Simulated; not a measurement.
# SbPd: how the settings move a single-point run

Question: which choices in the input matter for SbPd?

Program: an electronic-structure code. Level of theory: reference: DFT, PBE, plane waves, PAW. These are calculated values, not measurements.

4 further runs of the same task are left out: 1 for a known fault of the program, 3 that didn't finish.

**1. The starting structure**

Symmetry: P6_3/mmc, No. 194, hexagonal system. The conventional cell has a = 4.099 Å, b = 4.099 Å, c = 5.663 Å, α = 90.00°, β = 90.00°, γ = 120.00°. Sb (site symmetry -6m2) has 6 Pd at 2.76 Å as nearest neighbours. Around Pd (site symmetry -3m) lie 6 Sb at 2.76 Å and 2 Pd at 2.83 Å.

As a file:

```cif
data_structure
_symmetry_space_group_name_H-M 'P6_3/mmc'
_symmetry_Int_Tables_number 194
_cell_length_a 4.0990
_cell_length_b 4.0990
_cell_length_c 5.6632
_cell_angle_alpha 90.000
_cell_angle_beta 90.000
_cell_angle_gamma 120.000
_cell_volume 82.40
loop_
_atom_site_label
_atom_site_type_symbol
_atom_site_symmetry_multiplicity
_atom_site_Wyckoff_symbol
_atom_site_fract_x
_atom_site_fract_y
_atom_site_fract_z
_atom_site_occupancy
Sb1 Sb 2 c 0.33333 0.66667 0.25000 1
Pd1 Pd 2 a 0.00000 0.00000 0.00000 1
```

**2. Baseline**

Contents of input.yaml:

```yaml
crystal:
  lattice:
    - [4.0990035383, 0.0, 0.0]
    - [-2.0495017692, 3.5498411944, 0.0]
    - [0.0, 0.0, 5.6632365234]
  atoms:
    - { symbol: Sb, position: [0.3333333333, 0.6666666667, 0.25] }
    - { symbol: Sb, position: [0.6666666667, 0.3333333333, 0.75] }
    - { symbol: Pd, position: [0.0, 0.0, 0.0] }
    - { symbol: Pd, position: [0.0, 0.0, 0.5] }
kpoints:
  mp_grid: { grid: [6, 6, 4] }
hamiltonian:
  xc: pbe
scf:
  occupations: { method: fermi_dirac, width: 0.02 }
  n_extra_bands: 5
output:
  forces: true
  stress: true
  eigenvalues: true
```

The run is started by

```bash
dft run input.yaml --threads 4 --pin off --max-ram 3686MiB --backend cpu --events-out ev --progress --plain --runs-dir out
```

Log, shortened:

```text
Warning: RAYON_NUM_THREADS=4 ignored (pool sized by the plan → 4); use --threads N
scf.n_extra_bands = 5 over 33 filled bands (N_el = 66.0): the run solves 38 bands
[...]
Pseudopotentials: kind: paw
Pseudopotential: Sb, paw, valence charge 15, recommended cutoff 420 eV (normal), Sb.paw
Pseudopotential: Pd, paw, valence charge 18, recommended cutoff 420 eV (normal), Pd.paw
Functional definition: PBE
[...]
Crystal: 4 atoms, lattice volume = 82.405 Å³
Basis set: ecut = 420 eV, 1627 PW (Γ), exchange–correlation on 60×60×80 points (8 copies of the dense FFT grid, shifted against one another)
Bands: 38, of which v1, the nominal top of the filled ones, is band 33 counted from 1 (32 counted from 0)
Symmetry: 24 space group operations
Space group: P63/mmc (ITA 194), of the structure as read, at distance tolerance 4.4e-5 Å
k-points: 21 of 144
[...]
SCF iter   1: F=—  HF=-26916.369509 eV  |F-HF|=—  |Δ(HF+E_count)|=         —  Δρ=3.01e-3  dr2=1.73e-3  ethr=1.77e-3  ⟨swp⟩=6.4  Hψ=3192  notcnv=0
[...]
SCF iter   6: F=-26916.370514 eV  HF=-26916.370514 eV  |F-HF|=5.21e-9  |Δ(HF+E_count)|=   1.03e-7  Δρ=4.12e-6  dr2=9.61e-9  ethr=1.52e-10  ⟨swp⟩=4.6  Hψ=3037  notcnv=0
[...]
SCF converged after 6 iterations
Free energy (F): -26916.370514 eV
[...]
E sigma→0 (E₀):  -26916.368853 eV
Entropy (-TS):   -0.003323 eV (-0.831 meV/atom)
Fermi energy:    14.865696 eV
[...]
--- Forces (eV/Å), atoms counted from 1 ---
  atom   1  Sb    -0.00000000     0.00000000     0.00000000
  atom   2  Sb     0.00000000    -0.00000000     0.00000000
  atom   3  Pd    -0.00000000     0.00000000     0.00000000
  atom   4  Pd     0.00000000    -0.00000000     0.00000000
[...]
--- Stress (GPa, compression-positive) ---
        2.691148       0.000000       0.000000
        0.000000       2.691148       0.000000
        0.000000       0.000000       2.980081
  P = ⅓ Tr σ = 2.7875 GPa (27.875 kbar)
--- Band table (eV; the first three rows and the last of 21) ---
[...]
```

It took 0.87 s on 4 threads of an Arm CPU, shared host; peak memory 0.41 GiB.

**3. Variant: accuracy high**

input.yaml, as its differences from that of step 2:

```diff
@@ -21 +21,2 @@
   eigenvalues: true
+accuracy: high
```

The run is started by

```bash
dft run input.yaml --threads 4 --pin off --max-ram 3686MiB --backend cpu --events-out ev --progress --plain --runs-dir out
```

Log, shortened:

```text
Warning: RAYON_NUM_THREADS=4 ignored (pool sized by the plan → 4); use --threads N
scf.n_extra_bands = 5 over 33 filled bands (N_el = 66.0): the run solves 38 bands
[...]
[... 4 set-up lines as earlier in the session ...]
[...]
Crystal: 4 atoms, lattice volume = 82.405 Å³
Basis set: ecut = 420 eV, 1627 PW (Γ), exchange–correlation on 64×64×90 points (8 copies of the dense FFT grid, shifted against one another)
Bands: 38, of which v1, the nominal top of the filled ones, is band 33 counted from 1 (32 counted from 0)
[... 2 set-up lines as earlier in the session ...]
k-points: 21 of 144
[...]
SCF iter   1: F=—  HF=-26916.369528 eV  |F-HF|=—  |Δ(HF+E_count)|=         —  Δρ=3.02e-3  dr2=1.73e-3  ethr=1.77e-3  ⟨swp⟩=6.5  Hψ=3211  notcnv=0
[...]
SCF iter   8: F=-26916.370514 eV  HF=-26916.370514 eV  |F-HF|=7.28e-12  |Δ(HF+E_count)|=  3.64e-12  Δρ=1.26e-7  dr2=7.06e-12  ethr=1.00e-12  ⟨swp⟩=5.0  Hψ=2977  notcnv=0
[...]
SCF converged after 8 iterations
Free energy (F): -26916.370514 eV
[...]
E sigma→0 (E₀):  -26916.368853 eV
Entropy (-TS):   -0.003324 eV (-0.831 meV/atom)
Fermi energy:    14.865704 eV
[...]
--- Forces (eV/Å), atoms counted from 1 ---
  atom   1  Sb    -0.00000000     0.00000000     0.00000000
  atom   2  Sb    -0.00000000    -0.00000000     0.00000000
  atom   3  Pd    -0.00000000    -0.00000000     0.00000000
  atom   4  Pd    -0.00000000    -0.00000000     0.00000000
[...]
--- Stress (GPa, compression-positive) ---
        2.691118       0.000000       0.000000
        0.000000       2.691118       0.000000
        0.000000       0.000000       2.979972
  P = ⅓ Tr σ = 2.7874 GPa (27.874 kbar)
--- Band table (eV; the first three rows and the last of 21) ---
[...]
```

It took 1.1 s on 4 threads of an Arm CPU, shared host; peak memory 0.42 GiB.

The changed input (accuracy level) leaves the energy the same to the digits printed.

**4. Variant: occupations.width 0.001**

input.yaml, as its differences from that of step 2:

```diff
@@ -15,3 +15,3 @@
 scf:
-  occupations: { method: fermi_dirac, width: 0.02 }
+  occupations: { method: fermi_dirac, width: 0.001 }
   n_extra_bands: 5
```

The run is started by

```bash
dft run input.yaml --threads 4 --pin off --max-ram 3686MiB --backend cpu --events-out ev --progress --plain --runs-dir out
```

Log, shortened:

```text
Warning: RAYON_NUM_THREADS=4 ignored (pool sized by the plan → 4); use --threads N
scf.n_extra_bands = 5 over 33 filled bands (N_el = 66.0): the run solves 38 bands
[...]
[... 4 set-up lines as earlier in the session ...]
[...]
Crystal: 4 atoms, lattice volume = 82.405 Å³
Basis set: ecut = 420 eV, 1627 PW (Γ), exchange–correlation on 60×60×80 points (8 copies of the dense FFT grid, shifted against one another)
Bands: 38, of which v1, the nominal top of the filled ones, is band 33 counted from 1 (32 counted from 0)
[... 2 set-up lines as earlier in the session ...]
k-points: 21 of 144
[...]
SCF iter   1: F=—  HF=-26916.367015 eV  |F-HF|=—  |Δ(HF+E_count)|=         —  Δρ=3.31e-3  dr2=3.36e-3  ethr=1.77e-3  ⟨swp⟩=6.5  Hψ=3198  notcnv=0
[...]
SCF iter   8: F=-26916.367594 eV  HF=-26916.367594 eV  |F-HF|=6.40e-9  |Δ(HF+E_count)|=   2.57e-8  Δρ=4.45e-6  dr2=1.50e-8  ethr=1.52e-10  ⟨swp⟩=6.8  Hψ=2831  notcnv=0
[...]
SCF converged after 8 iterations
Free energy (F): -26916.367594 eV
[...]
E sigma→0 (E₀):  -26916.367552 eV
Entropy (-TS):   -0.000084 eV (-0.021 meV/atom)
Fermi energy:    14.861581 eV
[...]
--- Forces (eV/Å), atoms counted from 1 ---
  atom   1  Sb    -0.00000000     0.00000000     0.00000000
  atom   2  Sb     0.00000000    -0.00000000     0.00000000
  atom   3  Pd     0.00000000     0.00000000    -0.00000000
  atom   4  Pd     0.00000000     0.00000000     0.00000000
[...]
--- Stress (GPa, compression-positive) ---
        2.671434       0.000000       0.000000
        0.000000       2.671434       0.000000
        0.000000       0.000000       3.502594
  P = ⅓ Tr σ = 2.9485 GPa (29.485 kbar)
--- Band table (eV; the first three rows and the last of 21) ---
[...]
```

Wall time 0.96 s (4 threads of an Arm CPU, shared host); peak memory 0.41 GiB.

Changing the smearing hardly moves the energy: +0.3 meV/atom. Cost: 8 SCF cycles against 6.

**5. Changing settings: occupations.width 0.05**

input.yaml, as its differences from that of step 2:

```diff
@@ -15,3 +15,3 @@
 scf:
-  occupations: { method: fermi_dirac, width: 0.02 }
+  occupations: { method: fermi_dirac, width: 0.05 }
   n_extra_bands: 5
```

The run is started by

```bash
dft run input.yaml --threads 4 --pin off --max-ram 3686MiB --backend cpu --events-out ev --progress --plain --runs-dir out
```

Log, shortened:

```text
Warning: RAYON_NUM_THREADS=4 ignored (pool sized by the plan → 4); use --threads N
scf.n_extra_bands = 5 over 33 filled bands (N_el = 66.0): the run solves 38 bands
[...]
[... 4 set-up lines as earlier in the session ...]
[...]
Crystal: 4 atoms, lattice volume = 82.405 Å³
Basis set: ecut = 420 eV, 1627 PW (Γ), exchange–correlation on 60×60×80 points (8 copies of the dense FFT grid, shifted against one another)
Bands: 38, of which v1, the nominal top of the filled ones, is band 33 counted from 1 (32 counted from 0)
[... 2 set-up lines as earlier in the session ...]
k-points: 21 of 144
[...]
SCF iter   1: F=—  HF=-26916.375279 eV  |F-HF|=—  |Δ(HF+E_count)|=         —  Δρ=2.88e-3  dr2=1.48e-3  ethr=1.77e-3  ⟨swp⟩=6.3  Hψ=3171  notcnv=0
[...]
SCF iter   6: F=-26916.376348 eV  HF=-26916.376348 eV  |F-HF|=1.19e-9  |Δ(HF+E_count)|=   3.83e-8  Δρ=2.16e-6  dr2=2.30e-9  ethr=1.52e-10  ⟨swp⟩=5.9  Hψ=2920  notcnv=0
[...]
SCF converged after 6 iterations
Free energy (F): -26916.376348 eV
[...]
E sigma→0 (E₀):  -26916.370259 eV
Entropy (-TS):   -0.012178 eV (-3.044 meV/atom)
Fermi energy:    14.879102 eV
[...]
--- Forces (eV/Å), atoms counted from 1 ---
  atom   1  Sb    -0.00000000     0.00000000     0.00000000
  atom   2  Sb     0.00000000    -0.00000000     0.00000000
  atom   3  Pd     0.00000000     0.00000000    -0.00000000
  atom   4  Pd    -0.00000000     0.00000000     0.00000000
[...]
--- Stress (GPa, compression-positive) ---
        2.735919       0.000000       0.000000
       -0.000000       2.735919       0.000000
        0.000000       0.000000       2.915452
  P = ⅓ Tr σ = 2.7958 GPa (27.958 kbar)
--- Band table (eV; the first three rows and the last of 21) ---
[...]
```

Wall time 0.83 s (4 threads of an Arm CPU, shared host); peak memory 0.41 GiB.

Changing the smearing leaves the energy as it was (-0.4 meV/atom).

**6. A further run, with the input changed**

input.yaml, as its differences from that of step 2:

```diff
@@ -17,2 +17,4 @@
   n_extra_bands: 5
+  convergence: { dr2_threshold: 0.0001 }
+  max_iter: 69
 output:
```

The run is started by

```bash
dft run input.yaml --threads 4 --pin off --max-ram 3686MiB --backend cpu --events-out ev --progress --plain --runs-dir out
```

Log, shortened:

```text
Warning: scf.convergence.dr2_threshold = 1e-4 eV is looser than this run's default, which is 1e-7 eV or tighter. The error in the forces grows as the threshold's square root, so leave the key out unless less accurate forces are enough
Warning: output.stress: scf.convergence.dr2_threshold = 1e-4 eV is looser than the 4e-10 eV advised for a printed stress (1e-10 eV for each atom of the cell: 4). What an SCF threshold leaves in a stress goes as its square root, and in the free energy as the threshold itself, and one [...]
Warning: RAYON_NUM_THREADS=4 ignored (pool sized by the plan → 4); use --threads N
scf.n_extra_bands = 5 over 33 filled bands (N_el = 66.0): the run solves 38 bands
[...]
[... 4 set-up lines as earlier in the session ...]
[...]
Crystal: 4 atoms, lattice volume = 82.405 Å³
Basis set: ecut = 420 eV, 1627 PW (Γ), exchange–correlation on 60×60×80 points (8 copies of the dense FFT grid, shifted against one another)
Bands: 38, of which v1, the nominal top of the filled ones, is band 33 counted from 1 (32 counted from 0)
[... 2 set-up lines as earlier in the session ...]
k-points: 21 of 144
[...]
SCF iter   1: F=—  HF=-26916.369509 eV  |F-HF|=—  |Δ(HF+E_count)|=         —  Δρ=3.01e-3  dr2=1.73e-3  ethr=1.77e-3  ⟨swp⟩=6.4  Hψ=3192  notcnv=0
[...]
SCF iter   6: F=-26916.370514 eV  HF=-26916.370514 eV  |F-HF|=5.58e-9  |Δ(HF+E_count)|=   1.03e-7  Δρ=4.17e-6  dr2=1.01e-8  ethr=9.72e-10  ⟨swp⟩=2.3  Hψ=2037  notcnv=0
[...]
SCF converged after 6 iterations
Free energy (F): -26916.370514 eV
[...]
E sigma→0 (E₀):  -26916.368853 eV
Entropy (-TS):   -0.003323 eV (-0.831 meV/atom)
Fermi energy:    14.865696 eV
[...]
--- Forces (eV/Å), atoms counted from 1 ---
  atom   1  Sb    -0.00000000    -0.00000000     0.00000000
  atom   2  Sb     0.00000000    -0.00000000     0.00000000
  atom   3  Pd     0.00000000    -0.00000000    -0.00000000
  atom   4  Pd    -0.00000000     0.00000000     0.00000000
[...]
--- Stress (GPa, compression-positive) ---
        2.691091       0.000000       0.000000
        0.000000       2.691091       0.000000
        0.000000       0.000000       2.980040
  P = ⅓ Tr σ = 2.7874 GPa (27.874 kbar)
--- Band table (eV; the first three rows and the last of 21) ---
[...]
```

Run time: 0.88 s. Hardware: 4 threads of an Arm CPU, shared host; peak memory 0.42 GiB.

**7. A look at that input**

The program finished normally, with warnings (force scf threshold loose, stress scf threshold loose). Its log warns: «scf.convergence.dr2_threshold = 1e-4 eV is looser than this run's default, which is 1e-7 eV or tighter. The error in the forces grows as the threshold's square root ...»

The threshold asked is loose, but the program put off the close and ended at dr2 = 1.0e-8, so little accuracy was lost here.

To undo it: delete scf.convergence.dr2_threshold (the default then holds).

Energy and cycle count are those of the reference, so the change (convergence setting) left the result and the number of cycles as they were.

**8. Variant: xc r2scan**

input.yaml, as its differences from that of step 2:

```diff
@@ -13,3 +13,3 @@
 hamiltonian:
-  xc: pbe
+  xc: r2scan
 scf:
```

The run is started by

```bash
dft run input.yaml --threads 4 --pin off --max-ram 3686MiB --backend cpu --events-out ev --progress --plain --runs-dir out
```

Log, shortened:

```text
Warning: RAYON_NUM_THREADS=4 ignored (pool sized by the plan → 4); use --threads N
scf.n_extra_bands = 5 over 33 filled bands (N_el = 66.0): the run solves 38 bands
[...]
[... 1 set-up line as earlier in the session ...]
Pseudopotential: Sb, paw, valence charge 15, recommended cutoff 500 eV (meta_gga), Sb.paw
Pseudopotential: Pd, paw, valence charge 18, recommended cutoff 500 eV (meta_gga), Pd.paw
Functional definition: r2SCAN
[...]
Crystal: 4 atoms, lattice volume = 82.405 Å³
Basis set: ecut = 500 eV, 2091 PW (Γ), exchange–correlation on 120×120×180 points (64 copies of the dense FFT grid, shifted against one another)
Bands: 38, of which v1, the nominal top of the filled ones, is band 33 counted from 1 (32 counted from 0)
[... 2 set-up lines as earlier in the session ...]
k-points: 21 of 144
[...]
SCF iter   1: F=—  HF=-26971.449614 eV  |F-HF|=—  |Δ(HF+E_count)|=         —  Δρ=1.03e-2  dr2=5.87e-2  dr2_τ=2.44e-2  ethr=1.77e-3  ⟨swp⟩=6.6  Hψ=3226  notcnv=0
[...]
SCF iter   7: F=-26971.484803 eV  HF=-26971.484803 eV  |F-HF|=1.64e-9  |Δ(HF+E_count)|=   8.10e-8  Δρ=3.93e-6  dr2=8.37e-9  dr2_τ=5.05e-10  ethr=1.52e-10  ⟨swp⟩=7.6  Hψ=3433  notcnv=0
[...]
SCF converged after 7 iterations
Free energy (F): -26971.484803 eV
[...]
E sigma→0 (E₀):  -26971.483594 eV
Entropy (-TS):   -0.002418 eV (-0.605 meV/atom)
Fermi energy:    14.785512 eV
[...]
--- Forces (eV/Å), atoms counted from 1 ---
  atom   1  Sb     0.00000000     0.00000000     0.00000000
  atom   2  Sb    -0.00000000    -0.00000000     0.00000000
  atom   3  Pd    -0.00000000    -0.00000000     0.00000000
  atom   4  Pd    -0.00000000    -0.00000000     0.00000000
[...]
--- Stress (GPa, compression-positive) ---
       -0.011752       0.000000       0.000000
       -0.000000      -0.011752       0.000000
        0.000000       0.000000      -0.021920
  P = ⅓ Tr σ = -0.0151 GPa (-0.151 kbar)
--- Band table (eV; the first three rows and the last of 21) ---
[...]
```

Run time: 2.5 s. Hardware: 4 threads of an Arm CPU, shared host; peak memory 0.59 GiB.

After a change of functional the difference of the totals has no physical meaning; the pressure goes from 2.8 to 0.0 GPa. At this fixed cell a lower pressure means that this functional prefers a smaller volume than the reference.

**9. Side by side**

| run | ending | energy change | pressure (GPa) | gap (eV) | force (eV/Å) | cycles | time |
| --- | --- | --- | --- | --- | --- | --- | --- |
| reference | converged | 0 | 2.8 | 0.00 | 0.00 | 6 | 0.87 s |
| 1: accuracy high | converged | 0.0 meV/atom | 2.8 | 0.00 | 0.00 | 8 | 1.1 s |
| 2: occupations.width 0.001 | converged | +0.3 meV/atom (σ→0) | 2.9 | 0.00 | 0.00 | 8 | 0.96 s |
| 3: occupations.width 0.05 | converged | -0.4 meV/atom (σ→0) | 2.8 | 0.00 | 0.00 | 6 | 0.83 s |
| 4: dr2_threshold 0.0001 | converged | 0.0 meV/atom | 2.8 | 0.00 | 0.00 | 6 | 0.88 s |
| 5: xc r2scan | converged | not comparable | 0.0 | 0.00 | 0.00 | 7 | 2.5 s |

Residual by cycle in the longest SCF loop of each run; runs are numbered as in the table. The quantity is the density residual dr2, in eV.

| cycle | reference | run 1 | run 2 | run 3 | run 4 | run 5 |
| --- | --- | --- | --- | --- | --- | --- |
| 1 | 0.00173 | 0.00173 | 0.00336 | 0.00148 | 0.00173 | 0.0587 |
| 2 | 1.8e-4 | 1.7e-4 | 8.3e-4 | 1.9e-4 | 1.8e-4 | 0.00401 |
| 3 | 6.0e-5 | 5.5e-5 | 6.0e-4 | 7.7e-5 | 6.0e-5 | 0.00137 |
| 4 | 3.2e-6 | 2.8e-6 | 2.6e-4 | 2.4e-6 | 3.2e-6 | 5.7e-5 |
| 5 | 6.4e-7 | 6.1e-7 | 2.4e-5 | 2.4e-7 | 6.4e-7 | 1.3e-5 |
| 6 | 9.6e-9 | 9.1e-9 | 2.7e-6 | 2.3e-9 | 1.0e-8 | 8.7e-7 |
| 7 | - | 7.5e-10 | 2.1e-7 | - | - | 8.4e-9 |
| 8 | - | 7.1e-12 | 1.5e-8 | - | - | - |

Of the variants the dearest is «xc r2scan» (2.5 s), the cheapest «occupations.width 0.05» (0.83 s), on a shared host.
